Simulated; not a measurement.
**GeHO (quartet): wave-function methods side by side at distance Ge1–O2 = 5.004 Å, cc-pVTZ**

How much of the correlation energy of GeHO (quartet) does each wave-function method recover here?

Program: an electronic-structure code, Gaussian basis. Level of theory: cc-pVTZ, core rule «outside noble gas», up to 15 orbitals frozen. These are calculated values, not measurements.

Plan: UHF; CCSD(T) on ROHF; CCSD(T) on UHF; BCCD(T) on ROHF; CISD; CCSDT(Q) on ROHF; CCSDT(Q) on UHF; CASSCF and MRCISD+Q, 5 electrons in 5 orbitals; CASSCF and NEVPT2, 5 electrons in 5 orbitals; CASSCF and MRCISD+Q, 11 electrons in 9 orbitals; CASSCF and NEVPT2, 11 electrons in 9 orbitals.

4 further runs of the same task are left out: 4 for a known fault of the program.

## 1. The system

The geometry derives from a PBE0/def2-TZVP stationary point (not a proven minimum). One bond is set to the value named and the two fragments are kept rigid. No spin-orbit coupling is included. The filled d shell of Ge may be among the frozen orbitals whatever the setting's name suggests; the logs give the count.

3 atoms, charge 0, spin multiplicity 4.

Atoms are counted from 1 here; the program's logs count them from 0.

Bond lengths: Ge1–H3 1.563 Å.

In the tables R marks a restricted open-shell determinant and U an unrestricted one; 'valence' is the active space of 11 electrons in 9 orbitals; 'pair' is the active space of 5 electrons in 5 orbitals; energies count from the table's Hartree-Fock row.

## 2. UHF

in.yaml

```yaml
crystal:
  periodic: [false, false, false]
  atoms:
    - {symbol: Ge, position_ang: [0.000000, -0.569600, 1.416865]}
    - {symbol: O, position_ang: [0.000000, -0.235882, -3.575995]}
    - {symbol: H, position_ang: [0.000000, 0.805482, 2.159129]}
basis:
  gaussian: {orbitals: cc-pVTZ}
magnetization: {spin_polarized: true, initial_magnetization: 3}
hamiltonian: {xc: hf}
output: {orbitals: {seedname: orbitals}}
```

Run with:

```console
$ dft run in.yaml --threads 1 --pin off --events-out ev --progress --plain --max-ram 5632MiB --backend cpu
```

The log of the run:

```text
Functional definition: HF
  name "HF"
  cite "Fock, Z. Phys. 61, 126 (1930) doi:10.1007/BF01340294"
  parent pbe
  exchange = exact_x
  correlation = 0
743 factors; their error is unknown
mean field evaluation 1: about -58514.3299 eV, gradient 2.2e1 eV
mean field evaluation 2: about -58463.2804 eV, gradient 6.3e1 eV
mean field evaluation 4: about -58518.4351 eV, gradient 7.7e0 eV
mean field evaluation 8: about -58523.6917 eV, gradient 6.1e0 eV
mean field evaluation 16: about -58524.7653 eV, gradient 8.6e-1 eV
mean field evaluation 32: about -58524.7107 eV, gradient 3.9e0 eV
mean field evaluation 64: about -58523.3656 eV, gradient 2.3e1 eV
mean field evaluation 96: about -58524.7684 eV, gradient 1.2e-2 eV
mean field evaluation 128: about -58524.7634 eV, gradient 6.5e-3 eV
mean field evaluation 160: about -58524.6777 eV, gradient 2.7e0 eV
mean field evaluation 192: about -58524.7680 eV, gradient 6.5e-2 eV
mean field evaluation 224: about -58521.4030 eV, gradient 4.2e0 eV
mean field evaluation 256: about -58521.6198 eV, gradient 2.3e0 eV
mean field evaluation 288: about -58523.8826 eV, gradient 2.2e-1 eV
mean field -58524.77380745 eV, -2150.7457679073 hartree, gradient 7.8e-6 eV, S^2 3.771931; 4 other end points of the search recorded, 0 dependent functions left out
reference -58524.77380745 eV, -2150.7457679073 hartree; 22, 19 occupied and 65, 68 virtual orbitals, 743 factors
Total energy: -58524.77380745 eV, -2150.7457679073 hartree
```

Wall time 9 s (1 thread of AMD EPYC 7R13, shared host); peak memory 0.27 GiB.

From the report: ⟨S²⟩ of the determinant 3.772 (pure quartet: 3.75).

## 3. CCSD(T) on ROHF

Changes to in.yaml since step 2:

```diff
@@ -8,4 +8,3 @@
   gaussian: {orbitals: cc-pVTZ}
-magnetization: {spin_polarized: true, initial_magnetization: 3}
-hamiltonian: {xc: hf}
-output: {orbitals: {seedname: orbitals}}
+magnetization: {spin_polarized: false, initial_magnetization: 3}
+correlation: {method: ccsd_t, electrons: outside_noble_gas}
```

The command is unchanged.

The log of the run, cut to the lines that bear on the results:

```text
Functional definition: HF
  name "HF"
  cite "Fock, Z. Phys. 61, 126 (1930) doi:10.1007/BF01340294"
  parent pbe
[...]
538 factors; integrals over basis functions are off by at most 6.2e-4 eV
[...]
mean field -58524.49892826 eV, -2150.7356662835 hartree, gradient 1.3e-6 eV, S^2 3.750000; 25 other end points of the search recorded, 0 dependent functions left out
[...]
determinant -58524.49892826 eV, -2150.7356662835 hartree, with singles and doubles -58531.79243359 eV, -2151.0036976606 hartree
determinant -58524.49891140 eV, -2150.7356656638 hartree, with singles and doubles -58531.79239951 eV, -2151.0036964081 hartree
determinant -58524.49276611 eV, -2150.7354398284 hartree, with singles and doubles -58531.78575921 eV, -2151.0034523817 hartree
determinant -58524.49133610 eV, -2150.7353872767 hartree, with singles and doubles -58531.78468877 eV, -2151.0034130436 hartree
[...]
determinant -58524.49133610 eV, -2150.7353872767 hartree, with singles and doubles -58531.70812433 eV, -2151.0005993526 hartree
determinant -58524.48842055 eV, -2150.7352801320 hartree, with singles and doubles -58531.70513839 eV, -2151.0004896213 hartree
determinant -58524.48808957 eV, -2150.7352679687 hartree, with singles and doubles -58531.70512999 eV, -2151.0004893125 hartree
determinant -58524.48705634 eV, -2150.7352299985 hartree, with singles and doubles -58531.70538492 eV, -2151.0004986808 hartree
[...]
15 core orbitals not correlated: weight in the atoms' cores, before any rotation towards them, 1.000 or more for the frozen orbitals, at most 0.000 for the correlated occupied ones
reference -58524.49892826 eV, -2150.7356662835 hartree; 7, 4 occupied and 65, 68 virtual orbitals, 538 factors
second order -6.06456488 eV of doubles, -0.17497559 eV of singles
cycle   1  -7.21697717 eV  change    2.4e-6 eV  update   4.3e-6
perturbative correction -0.15208529 eV, -0.0055890315 hartree
Total energy: -58531.86799073 eV, -2151.0064743343 hartree
```

Wall time 88 s (1 thread of AMD EPYC 7R13, shared host); peak memory 0.45 GiB.

From the report: correlation -7.3691 eV; T1 0.017; largest double amplitude 0.07.

## 4. CCSD(T) on UHF

Changes to in.yaml since step 3:

```diff
@@ -8,3 +8,3 @@
   gaussian: {orbitals: cc-pVTZ}
-magnetization: {spin_polarized: false, initial_magnetization: 3}
+magnetization: {spin_polarized: true, initial_magnetization: 3}
 correlation: {method: ccsd_t, electrons: outside_noble_gas}
```

The command is unchanged.

The log of the run, cut to the lines that bear on the results:

```text
Functional definition: HF
  name "HF"
  cite "Fock, Z. Phys. 61, 126 (1930) doi:10.1007/BF01340294"
  parent pbe
[...]
538 factors; integrals over basis functions are off by at most 6.2e-4 eV
[...]
mean field -58524.77446222 eV, -2150.7457919696 hartree, gradient 4.8e-10 eV, S^2 3.771931; 43 other end points of the search recorded, 0 dependent functions left out
determinant -58524.77446222 eV, -2150.7457919696 hartree, with singles and doubles -58531.80119837 eV, -2151.0040197602 hartree
determinant -58524.76798784 eV, -2150.7455540408 hartree, with singles and doubles -58531.79468509 eV, -2151.0037804017 hartree
determinant -58524.76651959 eV, -2150.7455000835 hartree, with singles and doubles -58531.79285209 eV, -2151.0037130402 hartree
determinant -58524.76345761 eV, -2150.7453875577 hartree, with singles and doubles -58531.79045651 eV, -2151.0036250043 hartree
[...]
determinant -58524.76651959 eV, -2150.7455000835 hartree, with singles and doubles -58531.71973691 eV, -2151.0010261067 hartree
determinant -58524.76345761 eV, -2150.7453875577 hartree, with singles and doubles -58531.71674554 eV, -2151.0009161762 hartree
determinant -58524.76311792 eV, -2150.7453750745 hartree, with singles and doubles -58531.71666242 eV, -2151.0009131215 hartree
determinant -58524.76246412 eV, -2150.7453510477 hartree, with singles and doubles -58531.71700989 eV, -2151.0009258906 hartree
15 core orbitals not correlated: weight in the atoms' cores, before any rotation towards them, 1.000 or more for the frozen orbitals, at most 0.000 for the correlated occupied ones
reference -58524.77446222 eV, -2150.7457919696 hartree; 7, 4 occupied and 65, 68 virtual orbitals, 538 factors
second order -5.94783153 eV of doubles, -0.00000000 eV of singles
cycle   1  -6.95304412 eV  change    3.3e-7 eV  update   8.4e-6
perturbative correction -0.14677695 eV, -0.0053939535 hartree
Total energy: -58531.87428329 eV, -2151.0067055815 hartree
```

Wall time 1.7 min (1 thread of AMD EPYC 7R13, shared host); peak memory 0.39 GiB.

From the report: ⟨S²⟩ of the determinant 3.772 (pure quartet: 3.75); correlation -7.0998 eV; T1 0.011; largest double amplitude 0.07.

## 5. BCCD(T) on ROHF

Changes to in.yaml since step 4:

```diff
@@ -8,3 +8,3 @@
   gaussian: {orbitals: cc-pVTZ}
-magnetization: {spin_polarized: true, initial_magnetization: 3}
-correlation: {method: ccsd_t, electrons: outside_noble_gas}
+magnetization: {spin_polarized: false, initial_magnetization: 3}
+correlation: {method: bccd_t, electrons: outside_noble_gas}
```

Launched as before.

The log of the run, cut to the lines that bear on the results:

```text
Functional definition: HF
  name "HF"
  cite "Fock, Z. Phys. 61, 126 (1930) doi:10.1007/BF01340294"
  parent pbe
[...]
538 factors; integrals over basis functions are off by at most 6.2e-4 eV
[...]
mean field -58524.49892826 eV, -2150.7356662835 hartree, gradient 1.3e-6 eV, S^2 3.750000; 25 other end points of the search recorded, 0 dependent functions left out
[...]
determinant -58524.49892826 eV, -2150.7356662835 hartree, with singles and doubles -58531.79243359 eV, -2151.0036976606 hartree
determinant -58524.49891140 eV, -2150.7356656638 hartree, with singles and doubles -58531.79239951 eV, -2151.0036964081 hartree
determinant -58524.49276611 eV, -2150.7354398284 hartree, with singles and doubles -58531.78575921 eV, -2151.0034523817 hartree
determinant -58524.49133610 eV, -2150.7353872767 hartree, with singles and doubles -58531.78468877 eV, -2151.0034130436 hartree
[...]
determinant -58524.48842055 eV, -2150.7352801320 hartree, with singles and doubles -58531.70513839 eV, -2151.0004896213 hartree
determinant -58524.48808957 eV, -2150.7352679687 hartree, with singles and doubles -58531.70512999 eV, -2151.0004893125 hartree
determinant -58524.48705634 eV, -2150.7352299985 hartree, with singles and doubles -58531.70538492 eV, -2151.0004986808 hartree
[...]
15 core orbitals not correlated: weight in the atoms' cores, before any rotation towards them, 1.000 or more for the frozen orbitals, at most 0.000 for the correlated occupied ones
reference -58524.49892826 eV, -2150.7356662835 hartree; 7, 4 occupied and 65, 68 virtual orbitals, 538 factors
second order -6.06456488 eV of doubles, -0.17497559 eV of singles
cycle   1  -7.21853368 eV  change   -1.6e-3 eV  update   2.5e-3
[...]
cycle   6  -7.21698763 eV  change    8.5e-6 eV  update   1.3e-5
perturbative correction -0.15181049 eV, -0.0055789324 hartree
Total energy: -58531.86772638 eV, -2151.0064646196 hartree
```

Run time: 85 s. Hardware: 1 thread of AMD EPYC 7R13, shared host; peak memory 0.46 GiB.

From the report: correlation -7.3688 eV; largest double amplitude 0.07.

## 6. CISD

Changes to in.yaml since step 5:

```diff
@@ -9,2 +9,2 @@
 magnetization: {spin_polarized: false, initial_magnetization: 3}
-correlation: {method: bccd_t, electrons: outside_noble_gas}
+correlation: {active_space: {ras: {orbitals: [4, 3, 65], electrons: 11, max_holes: 2, max_particles: 2}, fixed_orbitals: true}}
```

The command is unchanged.

The log of the run, cut to the lines that bear on the results:

```text
Functional definition: HF
  name "HF"
  cite "Fock, Z. Phys. 61, 126 (1930) doi:10.1007/BF01340294"
  parent pbe
[...]
538 factors; integrals over basis functions are off by at most 6.2e-4 eV
[...]
mean field -58524.49892826 eV, -2150.7356662835 hartree, gradient 1.3e-6 eV, S^2 3.750000; 20 other end points of the search recorded, 0 dependent functions left out
reference -58524.49892826 eV, -2150.7356662835 hartree; 22, 19 occupied and 65, 68 virtual orbitals, 538 factors
state -58531.23507337 eV, -2150.9832150504 hartree
Total energy: -58531.23507337 eV, -2150.9832150504 hartree
```

Run time: 37 s. Hardware: 1 thread of AMD EPYC 7R13, shared host; peak memory 0.38 GiB.

From the report: 457,122 determinants.

## 7. CCSDT(Q) on ROHF

Changes to in.yaml since step 6:

```diff
@@ -9,2 +9,2 @@
 magnetization: {spin_polarized: false, initial_magnetization: 3}
-correlation: {active_space: {ras: {orbitals: [4, 3, 65], electrons: 11, max_holes: 2, max_particles: 2}, fixed_orbitals: true}}
+correlation: {method: ccsdt_q, electrons: outside_noble_gas}
```

Run with:

```console
$ dft run in.yaml --threads 2 --pin off --events-out ev --progress --plain --max-ram 16896MiB --backend cuda --devices 0, --max-vram 18GiB
```

The log of the run, cut to the lines that bear on the results:

```text
Functional definition: HF
  name "HF"
  cite "Fock, Z. Phys. 61, 126 (1930) doi:10.1007/BF01340294"
  parent pbe
[...]
896 factors; integrals over basis functions are off by at most 2.1e-7 eV
[...]
mean field -58524.49894508 eV, -2150.7356669017 hartree, gradient 2.5e-8 eV, S^2 3.750000; 25 other end points of the search recorded, 0 dependent functions left out
[...]
determinant -58524.49894508 eV, -2150.7356669017 hartree, with singles and doubles -58531.79246872 eV, -2151.0036989515 hartree
determinant -58524.49892814 eV, -2150.7356662789 hartree, with singles and doubles -58531.79243376 eV, -2151.0036976669 hartree
determinant -58524.49279068 eV, -2150.7354407316 hartree, with singles and doubles -58531.78580096 eV, -2151.0034539160 hartree
determinant -58524.49136066 eV, -2150.7353881792 hartree, with singles and doubles -58531.78473034 eV, -2151.0034145713 hartree
[...]
determinant -58524.48843782 eV, -2150.7352807670 hartree, with singles and doubles -58531.70515609 eV, -2151.0004902715 hartree
determinant -58524.48810704 eV, -2150.7352686110 hartree, with singles and doubles -58531.70509203 eV, -2151.0004879174 hartree
determinant -58524.48707883 eV, -2150.7352308250 hartree, with singles and doubles -58531.70540715 eV, -2151.0004994978 hartree
15 core orbitals not correlated: weight in the atoms' cores, before any rotation towards them, 1.000 or more for the frozen orbitals, at most 0.000 for the correlated occupied ones
reference -58524.49894508 eV, -2150.7356669017 hartree; 7, 4 occupied and 65, 68 virtual orbitals, 896 factors
second order -6.06458854 eV of doubles, -0.17497537 eV of singles
cycle   1  -6.96383107 eV  change   -7.2e-1 eV  update   6.6e-2
[...]
cycle 133  -7.39298016 eV  change    2.1e-8 eV  update   1.4e-6
perturbative correction -0.00305384 eV, -0.0001122264 hartree
Total energy: -58531.89497908 eV, -2151.0074661378 hartree
```

Run time: 36 s. Hardware: 1 × H100 (card shared with other runs) with 2 threads of AMD EPYC 7R13, shared host; peak host memory 1.2 GiB.

From the report: correlation -7.3960 eV; T1 0.019; largest double amplitude 0.07.

## 8. CCSDT(Q) on UHF

Changes to in.yaml since step 7:

```diff
@@ -8,3 +8,3 @@
   gaussian: {orbitals: cc-pVTZ}
-magnetization: {spin_polarized: false, initial_magnetization: 3}
+magnetization: {spin_polarized: true, initial_magnetization: 3}
 correlation: {method: ccsdt_q, electrons: outside_noble_gas}
```

The command is unchanged.

The log of the run, cut to the lines that bear on the results:

```text
Functional definition: HF
  name "HF"
  cite "Fock, Z. Phys. 61, 126 (1930) doi:10.1007/BF01340294"
  parent pbe
[...]
896 factors; integrals over basis functions are off by at most 2.1e-7 eV
[...]
mean field -58524.77447902 eV, -2150.7457925869 hartree, gradient 1.8e-6 eV, S^2 3.771931; 43 other end points of the search recorded, 0 dependent functions left out
determinant -58524.77447902 eV, -2150.7457925869 hartree, with singles and doubles -58531.80123200 eV, -2151.0040209963 hartree
determinant -58524.76801167 eV, -2150.7455549164 hartree, with singles and doubles -58531.79472593 eV, -2151.0037819026 hartree
determinant -58524.76654336 eV, -2150.7455009570 hartree, with singles and doubles -58531.79289243 eV, -2151.0037145225 hartree
determinant -58524.76347508 eV, -2150.7453881999 hartree, with singles and doubles -58531.79049034 eV, -2151.0036262476 hartree
[...]
determinant -58524.76347508 eV, -2150.7453881999 hartree, with singles and doubles -58531.71676301 eV, -2151.0009168182 hartree
determinant -58524.76313563 eV, -2150.7453757253 hartree, with singles and doubles -58531.71667879 eV, -2151.0009137230 hartree
determinant -58524.76248648 eV, -2150.7453518692 hartree, with singles and doubles -58531.71703206 eV, -2151.0009267053 hartree
15 core orbitals not correlated: weight in the atoms' cores, before any rotation towards them, 1.000 or more for the frozen orbitals, at most 0.000 for the correlated occupied ones
reference -58524.77447902 eV, -2150.7457925869 hartree; 7, 4 occupied and 65, 68 virtual orbitals, 896 factors
second order -5.94785346 eV of doubles, -0.00000000 eV of singles
cycle   1  -6.67288220 eV  change   -7.3e-1 eV  update   6.8e-2
[...]
cycle  58  -7.12397410 eV  change   -1.8e-7 eV  update   1.2e-6
perturbative correction -0.00301637 eV, -0.0001108497 hartree
Total energy: -58531.90146949 eV, -2151.0077046560 hartree
```

Wall time 32 s (1 × H100 (card shared with other runs) with 2 threads of AMD EPYC 7R13, shared host); peak host memory 1.1 GiB.

From the report: ⟨S²⟩ of the determinant 3.772 (pure quartet: 3.75); correlation -7.1270 eV; T1 0.012; largest double amplitude 0.07.

## 9. CASSCF and MRCISD+Q, 5 electrons in 5 orbitals

Changes to in.yaml since step 8:

```diff
@@ -8,3 +8,3 @@
   gaussian: {orbitals: cc-pVTZ}
-magnetization: {spin_polarized: true, initial_magnetization: 3}
-correlation: {method: ccsdt_q, electrons: outside_noble_gas}
+magnetization: {spin_polarized: false, initial_magnetization: 3}
+correlation: {method: fic_mrcisd_q, electrons: outside_noble_gas, active_space: {window: {electrons: 5, orbitals: 5}}}
```

The command is unchanged.

The log of the run, cut to the lines that bear on the results:

```text
Functional definition: HF
  name "HF"
  cite "Fock, Z. Phys. 61, 126 (1930) doi:10.1007/BF01340294"
  parent pbe
[...]
538 factors; integrals over basis functions are off by at most 6.2e-4 eV
[...]
mean field -58524.49892826 eV, -2150.7356662835 hartree, gradient 1.3e-6 eV, S^2 3.750000; 20 other end points of the search recorded, 0 dependent functions left out
reference -58524.49892826 eV, -2150.7356662835 hartree; 22, 19 occupied and 65, 68 virtual orbitals, 538 factors
state -58524.92527943 eV, -2150.7513344000 hartree
contracted CI cycle   1: correlation 0.00000000 eV, 0.0000000000 hartree, residual 2.95e1 eV
contracted CI cycle   2: correlation -6.25827006 eV, -0.2299871826 hartree, residual 3.07e0 eV
contracted CI cycle   3: correlation -6.38024543 eV, -0.2344696950 hartree, residual 7.03e-1 eV
[...]
contracted CI cycle   3: correlation -6.36873792 eV, -0.2340468018 hartree, residual 8.36e-1 eV
contracted CI cycle   4: correlation -6.37891399 eV, -0.2344207655 hartree, residual 3.03e-1 eV
contracted CI cycle   5: correlation -6.38016176 eV, -0.2344666199 hartree, residual 1.17e-1 eV
contracted CI cycle   6: correlation -6.38037115 eV, -0.2344743148 hartree, residual 4.67e-2 eV
contracted CI cycle   7: correlation -6.38040234 eV, -0.2344754614 hartree, residual 1.87e-2 eV
contracted CI cycle   8: correlation -6.38040733 eV, -0.2344756444 hartree, residual 6.63e-3 eV
contracted CI cycle   9: correlation -6.38040788 eV, -0.2344756650 hartree, residual 2.09e-3 eV
contracted CI cycle  10: correlation -6.38040795 eV, -0.2344756672 hartree, residual 7.19e-4 eV
state -58524.91169803 eV, -2150.7508352926 hartree; corrected -58531.83032775 eV, -2151.0050902451 hartree
state -58524.92527943 eV, -2150.7513344000 hartree; corrected -58531.83078285 eV, -2151.0051069699 hartree
[...]
Total energy: -58531.83078285 eV, -2151.0051069699 hartree
```

It took 5.5 s on 1 × H100 (card shared with other runs) with 2 threads of AMD EPYC 7R13, shared host; peak host memory 0.83 GiB.

From the report: 13 determinants; active occupations 1.95, 1.00, 1.00, 1.00, 0.05.

## 10. CASSCF and NEVPT2, 5 electrons in 5 orbitals

Changes to in.yaml since step 9:

```diff
@@ -9,2 +9,2 @@
 magnetization: {spin_polarized: false, initial_magnetization: 3}
-correlation: {method: fic_mrcisd_q, electrons: outside_noble_gas, active_space: {window: {electrons: 5, orbitals: 5}}}
+correlation: {method: sc_nevpt2, electrons: outside_noble_gas, active_space: {window: {electrons: 5, orbitals: 5}}}
```

Same command.

The log of the run, cut to the lines that bear on the results:

```text
Functional definition: HF
  name "HF"
  cite "Fock, Z. Phys. 61, 126 (1930) doi:10.1007/BF01340294"
  parent pbe
[...]
538 factors; integrals over basis functions are off by at most 6.2e-4 eV
[...]
mean field -58524.49892826 eV, -2150.7356662835 hartree, gradient 1.3e-6 eV, S^2 3.750000; 20 other end points of the search recorded, 0 dependent functions left out
reference -58524.49892826 eV, -2150.7356662835 hartree; 22, 19 occupied and 65, 68 virtual orbitals, 538 factors
state -58524.92527943 eV, -2150.7513344000 hartree
state -58524.92527943 eV, -2150.7513344000 hartree; corrected -58530.82738379 eV, -2150.9682327344 hartree
state -58524.91169803 eV, -2150.7508352926 hartree
state -58524.91169803 eV, -2150.7508352926 hartree; corrected -58530.76324981 eV, -2150.9658758544 hartree
state -58524.92527943 eV, -2150.7513344000 hartree; corrected -58530.82738379 eV, -2150.9682327344 hartree
[...]
Total energy: -58530.82738379 eV, -2150.9682327344 hartree
```

It took 5 s on 1 × H100 (card shared with other runs) with 2 threads of AMD EPYC 7R13, shared host; peak host memory 0.81 GiB.

From the report: 13 determinants; active occupations 1.95, 1.00, 1.00, 1.00, 0.05.

(Continued in part 2 of 2.)
